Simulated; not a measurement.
# CH4As (doublet): SPW92, PBE, r2SCAN, PBE0, B3LYP over vertical spin and charge gaps and displaced geometries, cc-pVDZ, part 2 of 3

Gaussian basis; cc-pVDZ, all electrons in the functionals.

## Step 13: r2SCAN, charge 1, singlet

The input, in.yaml:

```yaml
crystal:
  periodic: [false, false, false]
  atoms:
    - {symbol: C, position_ang: [0.000000, -0.031759, 1.630734]}
    - {symbol: As, position_ang: [0.000000, 0.026825, -0.335621]}
    - {symbol: H, position_ang: [-0.886340, -0.553826, 1.995085]}
    - {symbol: H, position_ang: [0.000000, 0.987067, 2.017353]}
    - {symbol: H, position_ang: [0.886340, -0.553826, 1.995085]}
    - {symbol: H, position_ang: [0.000000, -1.494918, -0.492322]}
basis:
  gaussian: {orbitals: cc-pVDZ}
total_charge: 1
magnetization: {spin_polarized: true, initial_magnetization: 0}
hamiltonian: {xc: {name: r2SCAN}}
output: {forces: true}
```

Command:

```
> dft run in.yaml --threads 1 --pin off --events-out ev --progress --plain --max-ram 2393MiB
```

The program printed, shortened:

```text
Functional definition: r2SCAN
  name "r2SCAN"
  cite "Furness, Kaplan, Ning, Perdew & Sun, J. Phys. Chem. Lett. 11, 8208 (2020) doi:10.1021/acs.jpclett.0c02405"
  cite "Furness, Kaplan, Ning, Perdew & Sun, J. Phys. Chem. Lett. 11, 9248 (2020) doi:10.1021/acs.jpclett.0c03077"
  parent r2scan
[...]
779 factors; their error is unknown
[...]
Atom 2 at    -0.886340    -0.553826     1.995085 Å, force    -0.416309    -0.553468     0.073039 eV/Å
Atom 3 at     0.000000     0.987067     2.017353 Å, force     0.000000     0.333513     0.044403 eV/Å
Atom 4 at     0.886340    -0.553826     1.995085 Å, force     0.416309    -0.553468     0.073039 eV/Å
Atom 5 at     0.000000    -1.494918    -0.492322 Å, force    -0.000000    -0.085064    -0.020682 eV/Å
Dipole moment:     0.000000    -0.161915     0.217563 e Å
```

Wall time 18 s (1 thread of Arm Neoverse N1, shared host).

From the report: ⟨S²⟩ of the determinant 0.000 (pure singlet: 0.00).

From charge 0, doublet: +848.9 kJ/mol.

## Step 14: r2SCAN, charge 1, triplet

in.yaml, as its differences from that of step 13:

```diff
@@ -12,4 +12,3 @@
 total_charge: 1
-magnetization: {spin_polarized: true, initial_magnetization: 0}
+magnetization: {spin_polarized: true, initial_magnetization: 2}
 hamiltonian: {xc: {name: r2SCAN}}
-output: {forces: true}
```

The command is unchanged.

The program printed, shortened:

```text
Functional definition: r2SCAN
  name "r2SCAN"
  cite "Furness, Kaplan, Ning, Perdew & Sun, J. Phys. Chem. Lett. 11, 8208 (2020) doi:10.1021/acs.jpclett.0c02405"
  cite "Furness, Kaplan, Ning, Perdew & Sun, J. Phys. Chem. Lett. 11, 9248 (2020) doi:10.1021/acs.jpclett.0c03077"
  parent r2scan
[...]
779 factors; their error is unknown
[...]
mean field -61930.97219701 eV, -2275.9212499195 hartree, gradient 3.1e-5 eV, S^2 2.003811; 0 other end points of the search recorded, 0 dependent functions left out
reference -61930.97220579 eV, -2275.9212502420 hartree; 22, 20 occupied and 39, 41 virtual orbitals, 779 factors
Total energy: -61930.97220579 eV, -2275.9212502420 hartree
```

Run time: 9 s. Hardware: 1 thread of Arm Neoverse N1, shared host.

From the report: ⟨S²⟩ of the determinant 2.004 (pure triplet: 2.00).

From charge 0, doublet: +959.3 kJ/mol.

## Step 15: r2SCAN, displaced geometry v1

The input, in.yaml:

```yaml
crystal:
  periodic: [false, false, false]
  atoms:
    - {symbol: C, position_ang: [0.002247, -0.018503, 1.642042]}
    - {symbol: As, position_ang: [0.001414, 0.023939, -0.335466]}
    - {symbol: H, position_ang: [-0.836962, -0.497402, 1.952626]}
    - {symbol: H, position_ang: [-0.053399, 0.980676, 2.004697]}
    - {symbol: H, position_ang: [0.790557, -0.544037, 1.930939]}
    - {symbol: H, position_ang: [-0.032073, -1.498148, -0.519283]}
basis:
  gaussian: {orbitals: cc-pVDZ}
magnetization: {spin_polarized: true, initial_magnetization: 1}
hamiltonian: {xc: {name: r2SCAN}}
```

The command is unchanged.

The program printed, shortened:

```text
Functional definition: r2SCAN
  name "r2SCAN"
  cite "Furness, Kaplan, Ning, Perdew & Sun, J. Phys. Chem. Lett. 11, 8208 (2020) doi:10.1021/acs.jpclett.0c02405"
  cite "Furness, Kaplan, Ning, Perdew & Sun, J. Phys. Chem. Lett. 11, 9248 (2020) doi:10.1021/acs.jpclett.0c03077"
  parent r2scan
[...]
779 factors; their error is unknown
[...]
mean field -61940.47092558 eV, -2276.2703217559 hartree, gradient 5.2e-5 eV, S^2 0.755356; 0 other end points of the search recorded, 0 dependent functions left out
reference -61940.47093393 eV, -2276.2703220628 hartree; 22, 21 occupied and 39, 40 virtual orbitals, 779 factors
Total energy: -61940.47093393 eV, -2276.2703220628 hartree
```

Run time: 8.5 s. Hardware: 1 thread of Arm Neoverse N1, shared host.

From the report: ⟨S²⟩ of the determinant 0.755 (pure doublet: 0.75).

From charge 0, doublet: +42.8 kJ/mol.

## Step 16: r2SCAN, displaced geometry v2

The input, in.yaml:

```yaml
crystal:
  periodic: [false, false, false]
  atoms:
    - {symbol: C, position_ang: [0.137750, -0.035553, 1.622498]}
    - {symbol: As, position_ang: [-0.027124, 0.031405, -0.332263]}
    - {symbol: H, position_ang: [-0.836844, -0.581670, 1.990263]}
    - {symbol: H, position_ang: [0.132605, 0.903953, 2.030745]}
    - {symbol: H, position_ang: [0.915886, -0.656073, 1.905594]}
    - {symbol: H, position_ang: [0.163076, -1.576902, -0.562847]}
basis:
  gaussian: {orbitals: cc-pVDZ}
magnetization: {spin_polarized: true, initial_magnetization: 1}
hamiltonian: {xc: {name: r2SCAN}}
```

Same command.

The program printed, shortened:

```text
Functional definition: r2SCAN
  name "r2SCAN"
  cite "Furness, Kaplan, Ning, Perdew & Sun, J. Phys. Chem. Lett. 11, 8208 (2020) doi:10.1021/acs.jpclett.0c02405"
  cite "Furness, Kaplan, Ning, Perdew & Sun, J. Phys. Chem. Lett. 11, 9248 (2020) doi:10.1021/acs.jpclett.0c03077"
  parent r2scan
[...]
779 factors; their error is unknown
[...]
mean field -61940.54213122 eV, -2276.2729385148 hartree, gradient 3.2e-5 eV, S^2 0.755599; 0 other end points of the search recorded, 0 dependent functions left out
reference -61940.54213978 eV, -2276.2729388295 hartree; 22, 21 occupied and 39, 40 virtual orbitals, 779 factors
Total energy: -61940.54213978 eV, -2276.2729388295 hartree
```

Run time: 9 s. Hardware: 1 thread of Arm Neoverse N1, shared host.

From the report: ⟨S²⟩ of the determinant 0.756 (pure doublet: 0.75).

From charge 0, doublet: +35.9 kJ/mol.

## Step 17: PBE0, charge 0, doublet

The input, in.yaml:

```yaml
crystal:
  periodic: [false, false, false]
  atoms:
    - {symbol: C, position_ang: [0.000000, -0.031759, 1.630734]}
    - {symbol: As, position_ang: [0.000000, 0.026825, -0.335621]}
    - {symbol: H, position_ang: [-0.886340, -0.553826, 1.995085]}
    - {symbol: H, position_ang: [0.000000, 0.987067, 2.017353]}
    - {symbol: H, position_ang: [0.886340, -0.553826, 1.995085]}
    - {symbol: H, position_ang: [0.000000, -1.494918, -0.492322]}
basis:
  gaussian: {orbitals: cc-pVDZ}
magnetization: {spin_polarized: true, initial_magnetization: 1}
hamiltonian: {xc: {name: PBE0}}
output: {forces: true, orbitals: {seedname: orbitals}}
```

Launched as before.

The program printed:

```text
Functional definition: PBE0
  name "PBE0"
  cite "Adamo & Barone, J. Chem. Phys. 110, 6158 (1999) doi:10.1063/1.478522"
  cite "Perdew, Burke & Ernzerhof, Phys. Rev. Lett. 77, 3865 (1996) doi:10.1103/PhysRevLett.77.3865"
  parent pbe
  parameter a = 0.25
  parameter kappa = 0.804
  parameter beta = 0.06672455060314922
  exchange = (1 - a)*pbe_x(kappa = kappa, mu = beta*pi^2/3) + a*exact_x
  correlation = pbe_c(beta = beta)
633 factors; integrals over basis functions are off by at most 1.2e-3 eV
mean field evaluation 1: about -61929.4919 eV, gradient 2.7e1 eV
mean field evaluation 2: about -61927.1006 eV, gradient 3.2e1 eV
mean field evaluation 4: about -61933.0939 eV, gradient 4.9e-1 eV
mean field evaluation 8: about -61933.1456 eV, gradient 2.9e-2 eV
mean field evaluation 16: about -61933.1456 eV, gradient 6.2e-5 eV
mean field -61933.14558064 eV, -2276.0011202948 hartree, gradient 6.2e-5 eV, S^2 0.754110; 0 other end points of the search recorded, 0 dependent functions left out
the calculation of the forces begins
reference -61933.14560087 eV, -2276.0011210380 hartree; 22, 21 occupied and 39, 40 virtual orbitals, 633 factors
Total energy: -61933.14560087 eV, -2276.0011210380 hartree
Atom 0 at     0.000000    -0.031759     1.630734 Å, force     0.000000    -0.002233    -0.252672 eV/Å
Atom 1 at     0.000000     0.026825    -0.335621 Å, force    -0.000000     0.109761    -0.082919 eV/Å
Atom 2 at    -0.886340    -0.553826     1.995085 Å, force    -0.261594    -0.153514     0.114770 eV/Å
Atom 3 at     0.000000     0.987067     2.017353 Å, force    -0.000000     0.300177     0.113604 eV/Å
Atom 4 at     0.886340    -0.553826     1.995085 Å, force     0.261594    -0.153514     0.114770 eV/Å
Atom 5 at     0.000000    -1.494918    -0.492322 Å, force    -0.000000    -0.100678    -0.007554 eV/Å
Dipole moment:     0.000000    -0.064265     0.210807 e Å
```

Run time: 5.5 s. Hardware: 1 thread of Arm Neoverse N1, shared host.

From the report: ⟨S²⟩ of the determinant 0.754 (pure doublet: 0.75).

## Step 18: PBE0, charge 0, quartet

in.yaml, as its differences from that of step 17:

```diff
@@ -11,3 +11,3 @@
   gaussian: {orbitals: cc-pVDZ}
-magnetization: {spin_polarized: true, initial_magnetization: 1}
+magnetization: {spin_polarized: true, initial_magnetization: 3}
 hamiltonian: {xc: {name: PBE0}}
```

Same command.

The program printed:

```text
Functional definition: PBE0
  name "PBE0"
  cite "Adamo & Barone, J. Chem. Phys. 110, 6158 (1999) doi:10.1063/1.478522"
  cite "Perdew, Burke & Ernzerhof, Phys. Rev. Lett. 77, 3865 (1996) doi:10.1103/PhysRevLett.77.3865"
  parent pbe
  parameter a = 0.25
  parameter kappa = 0.804
  parameter beta = 0.06672455060314922
  exchange = (1 - a)*pbe_x(kappa = kappa, mu = beta*pi^2/3) + a*exact_x
  correlation = pbe_c(beta = beta)
633 factors; integrals over basis functions are off by at most 1.2e-3 eV
mean field evaluation 1: about -61922.0569 eV, gradient 3.1e1 eV
mean field evaluation 2: about -61914.0529 eV, gradient 4.5e1 eV
mean field evaluation 4: about -61927.2438 eV, gradient 1.3e0 eV
mean field evaluation 8: about -61927.3230 eV, gradient 1.1e-1 eV
mean field evaluation 16: about -61927.3260 eV, gradient 2.1e-3 eV
mean field evaluation 32: about -61927.3260 eV, gradient 4.1e-5 eV
mean field -61927.32595227 eV, -2275.7872528967 hartree, gradient 4.1e-5 eV, S^2 3.753258; 2 other end points of the search recorded, 0 dependent functions left out
the calculation of the forces begins
reference -61927.32597348 eV, -2275.7872536762 hartree; 23, 20 occupied and 38, 41 virtual orbitals, 633 factors
Total energy: -61927.32597348 eV, -2275.7872536762 hartree
Atom 0 at     0.000000    -0.031759     1.630734 Å, force    -0.000000     0.367616     1.073943 eV/Å
Atom 1 at     0.000000     0.026825    -0.335621 Å, force     0.000000     2.619549    -0.894498 eV/Å
Atom 2 at    -0.886340    -0.553826     1.995085 Å, force    -0.579785    -0.323838    -0.127392 eV/Å
Atom 3 at     0.000000     0.987067     2.017353 Å, force    -0.000000     0.275491     0.121249 eV/Å
Atom 4 at     0.886340    -0.553826     1.995085 Å, force     0.579785    -0.323838    -0.127392 eV/Å
Atom 5 at     0.000000    -1.494918    -0.492322 Å, force     0.000000    -2.614981    -0.045910 eV/Å
Dipole moment:     0.000000     0.064279     0.164319 e Å
```

It took 8.5 s on 1 thread of Arm Neoverse N1, shared host.

From the report: ⟨S²⟩ of the determinant 3.753 (pure quartet: 3.75).

From charge 0, doublet: +561.5 kJ/mol.

The fields below are evaluated on a grid from the run's orbitals.

Frontier orbitals at PBE0/cc-pVDZ (alpha spin), with the share of their density that lies nearest to each atom:

```
orbital  energy (eV)                     lies on
   HOMO        -1.97   As2 52 %; H6 26 %; C1 9 %
   LUMO         1.02  As2 42 %; H6 31 %; C1 13 %
```

ELF in a plane through or near 4 of the atoms.

Values, 10 rows by 14 columns:
```
0.00 0.00 0.00 0.00 0.00 0.00 0.00 0.00 0.00 0.00 0.00 0.00 0.00 0.00
0.00 0.00 0.00 0.00 0.00 0.00 0.00 0.00 0.00 0.01 0.02 0.00 0.00 0.00
0.00 0.00 0.00 0.00 0.02 0.03 0.04 0.01 0.02 0.51 0.76 0.59 0.03 0.00
0.00 0.00 0.00 0.01 0.06 0.16 0.28 0.07 0.02 0.84 0.96 0.81 0.32 0.00
0.00 0.00 0.00 0.03 0.12 0.43 0.53 0.47 0.10 0.95 0.99 0.82 0.08 0.00
0.00 0.00 0.00 0.21 0.88 0.91 0.28 0.82 0.24 0.31 0.75 0.22 0.01 0.00
0.00 0.00 0.00 0.52 0.99 1.00 0.58 0.49 0.53 0.65 0.68 0.69 0.20 0.00
0.00 0.00 0.00 0.11 0.67 0.50 0.08 0.74 0.43 0.26 0.66 0.72 0.31 0.00
0.00 0.00 0.00 0.00 0.01 0.02 0.34 0.82 0.68 0.18 0.11 0.14 0.02 0.00
0.00 0.00 0.00 0.00 0.00 0.00 0.09 0.36 0.23 0.02 0.00 0.00 0.00 0.00
```
The map spans 9.2 Å across and 7.0 Å up, centred on the molecule. Atoms in the plane (x, y in Å): C1 (-0.5, 0.0), As2 (1.2, -0.9), H4 (-1.3, -0.8), H6 (2.0, 0.4).

log10 of the density (e/Å³) in the same plane.

Ten even steps from '0' (-4.0) to '9' (2.3):
```
0000000000000000000000000000
0000000000000000000000000000
0000000000011101111111100000
0000000011111111122222110000
0000000122233222223333221100
0000001123333333333333322100
0000012233444443344444332200
0000012234555544445554432210
0000022345566655455665432210
0000123345669665556665432200
0000123455677766666655432100
0000123456666666787655432200
0000123456665566898755433210
0000123345555556788655433210
0000012334444455565554432210
0000011233334445555544332100
0000000112233344444433321100
0000000011223333333322211000
0000000000112222222211100000
0000000000011122221110000000
```
The map spans 9.2 Å across and 7.0 Å up, centred on the molecule. Atoms in the plane (x, y in Å): C1 (-0.5, 0.0), As2 (1.2, -0.9), H4 (-1.3, -0.8), H6 (2.0, 0.4).

On the surface of density 0.002 e/bohr³ the electrostatic potential runs from -0.49 to 0.92 V.

The spin density lies nearest to As2 66 %; H6 18 %; C1 7 %.

## Step 19: PBE0, charge 1, singlet

in.yaml, as its differences from that of step 18:

```diff
@@ -11,3 +11,4 @@
   gaussian: {orbitals: cc-pVDZ}
-magnetization: {spin_polarized: true, initial_magnetization: 3}
+total_charge: 1
+magnetization: {spin_polarized: true, initial_magnetization: 0}
 hamiltonian: {xc: {name: PBE0}}
```

Same command.

The program printed, shortened:

```text
Functional definition: PBE0
  name "PBE0"
  cite "Adamo & Barone, J. Chem. Phys. 110, 6158 (1999) doi:10.1063/1.478522"
  cite "Perdew, Burke & Ernzerhof, Phys. Rev. Lett. 77, 3865 (1996) doi:10.1103/PhysRevLett.77.3865"
  parent pbe
[...]
633 factors; integrals over basis functions are off by at most 1.2e-3 eV
[...]
Atom 2 at    -0.886340    -0.553826     1.995085 Å, force    -0.408791    -0.502117     0.041063 eV/Å
Atom 3 at     0.000000     0.987067     2.017353 Å, force    -0.000000     0.327231     0.041777 eV/Å
Atom 4 at     0.886340    -0.553826     1.995085 Å, force     0.408791    -0.502117     0.041063 eV/Å
Atom 5 at     0.000000    -1.494918    -0.492322 Å, force    -0.000000    -0.093467    -0.045776 eV/Å
Dipole moment:     0.000000    -0.157301     0.190596 e Å
```

Wall time 6.5 s (1 thread of Arm Neoverse N1, shared host).

From the report: ⟨S²⟩ of the determinant 0.000 (pure singlet: 0.00).

From charge 0, doublet: +837.1 kJ/mol.

## Step 20: PBE0, charge 1, triplet

in.yaml, as its differences from that of step 19:

```diff
@@ -12,4 +12,4 @@
 total_charge: 1
-magnetization: {spin_polarized: true, initial_magnetization: 0}
+magnetization: {spin_polarized: true, initial_magnetization: 2}
 hamiltonian: {xc: {name: PBE0}}
-output: {forces: true, orbitals: {seedname: orbitals}}
+output: {orbitals: {seedname: orbitals}}
```

Same command.

The program printed, shortened:

```text
Functional definition: PBE0
  name "PBE0"
  cite "Adamo & Barone, J. Chem. Phys. 110, 6158 (1999) doi:10.1063/1.478522"
  cite "Perdew, Burke & Ernzerhof, Phys. Rev. Lett. 77, 3865 (1996) doi:10.1103/PhysRevLett.77.3865"
  parent pbe
[...]
633 factors; integrals over basis functions are off by at most 1.2e-3 eV
[...]
mean field -61923.20137687 eV, -2275.6356775466 hartree, gradient 2.9e-5 eV, S^2 2.002607; 0 other end points of the search recorded, 0 dependent functions left out
reference -61923.20139766 eV, -2275.6356783105 hartree; 22, 20 occupied and 39, 41 virtual orbitals, 633 factors
Total energy: -61923.20139766 eV, -2275.6356783105 hartree
```

Wall time 4.7 s (1 thread of Arm Neoverse N1, shared host).

From the report: ⟨S²⟩ of the determinant 2.003 (pure triplet: 2.00).

From charge 0, doublet: +959.5 kJ/mol.

## Step 21: PBE0, displaced geometry v1

The input, in.yaml:

```yaml
crystal:
  periodic: [false, false, false]
  atoms:
    - {symbol: C, position_ang: [0.002247, -0.018503, 1.642042]}
    - {symbol: As, position_ang: [0.001414, 0.023939, -0.335466]}
    - {symbol: H, position_ang: [-0.836962, -0.497402, 1.952626]}
    - {symbol: H, position_ang: [-0.053399, 0.980676, 2.004697]}
    - {symbol: H, position_ang: [0.790557, -0.544037, 1.930939]}
    - {symbol: H, position_ang: [-0.032073, -1.498148, -0.519283]}
basis:
  gaussian: {orbitals: cc-pVDZ}
magnetization: {spin_polarized: true, initial_magnetization: 1}
hamiltonian: {xc: {name: PBE0}}
output: {orbitals: {seedname: orbitals}}
```

The command is unchanged.

The program printed, shortened:

```text
Functional definition: PBE0
  name "PBE0"
  cite "Adamo & Barone, J. Chem. Phys. 110, 6158 (1999) doi:10.1063/1.478522"
  cite "Perdew, Burke & Ernzerhof, Phys. Rev. Lett. 77, 3865 (1996) doi:10.1103/PhysRevLett.77.3865"
  parent pbe
[...]
631 factors; integrals over basis functions are off by at most 1.2e-3 eV
[...]
mean field -61932.70205398 eV, -2275.9848209904 hartree, gradient 6.7e-5 eV, S^2 0.754127; 0 other end points of the search recorded, 0 dependent functions left out
reference -61932.70207404 eV, -2275.9848217278 hartree; 22, 21 occupied and 39, 40 virtual orbitals, 631 factors
Total energy: -61932.70207404 eV, -2275.9848217278 hartree
```

Wall time 4.4 s (1 thread of Arm Neoverse N1, shared host).

From the report: ⟨S²⟩ of the determinant 0.754 (pure doublet: 0.75).

From charge 0, doublet: +42.8 kJ/mol.

## Step 22: PBE0, displaced geometry v2

The input, in.yaml:

```yaml
crystal:
  periodic: [false, false, false]
  atoms:
    - {symbol: C, position_ang: [0.137750, -0.035553, 1.622498]}
    - {symbol: As, position_ang: [-0.027124, 0.031405, -0.332263]}
    - {symbol: H, position_ang: [-0.836844, -0.581670, 1.990263]}
    - {symbol: H, position_ang: [0.132605, 0.903953, 2.030745]}
    - {symbol: H, position_ang: [0.915886, -0.656073, 1.905594]}
    - {symbol: H, position_ang: [0.163076, -1.576902, -0.562847]}
basis:
  gaussian: {orbitals: cc-pVDZ}
magnetization: {spin_polarized: true, initial_magnetization: 1}
hamiltonian: {xc: {name: PBE0}}
output: {orbitals: {seedname: orbitals}}
```

Same command.

The program printed, shortened:

```text
Functional definition: PBE0
  name "PBE0"
  cite "Adamo & Barone, J. Chem. Phys. 110, 6158 (1999) doi:10.1063/1.478522"
  cite "Perdew, Burke & Ernzerhof, Phys. Rev. Lett. 77, 3865 (1996) doi:10.1103/PhysRevLett.77.3865"
  parent pbe
[...]
633 factors; integrals over basis functions are off by at most 1.2e-3 eV
[...]
mean field -61932.77074508 eV, -2275.9873453419 hartree, gradient 2.0e-5 eV, S^2 0.754318; 0 other end points of the search recorded, 0 dependent functions left out
reference -61932.77076528 eV, -2275.9873460842 hartree; 22, 21 occupied and 39, 40 virtual orbitals, 633 factors
Total energy: -61932.77076528 eV, -2275.9873460842 hartree
```

It took 4.7 s on 1 thread of Arm Neoverse N1, shared host.

From the report: ⟨S²⟩ of the determinant 0.754 (pure doublet: 0.75).

From charge 0, doublet: +36.2 kJ/mol.

[end of part 2 of 3]
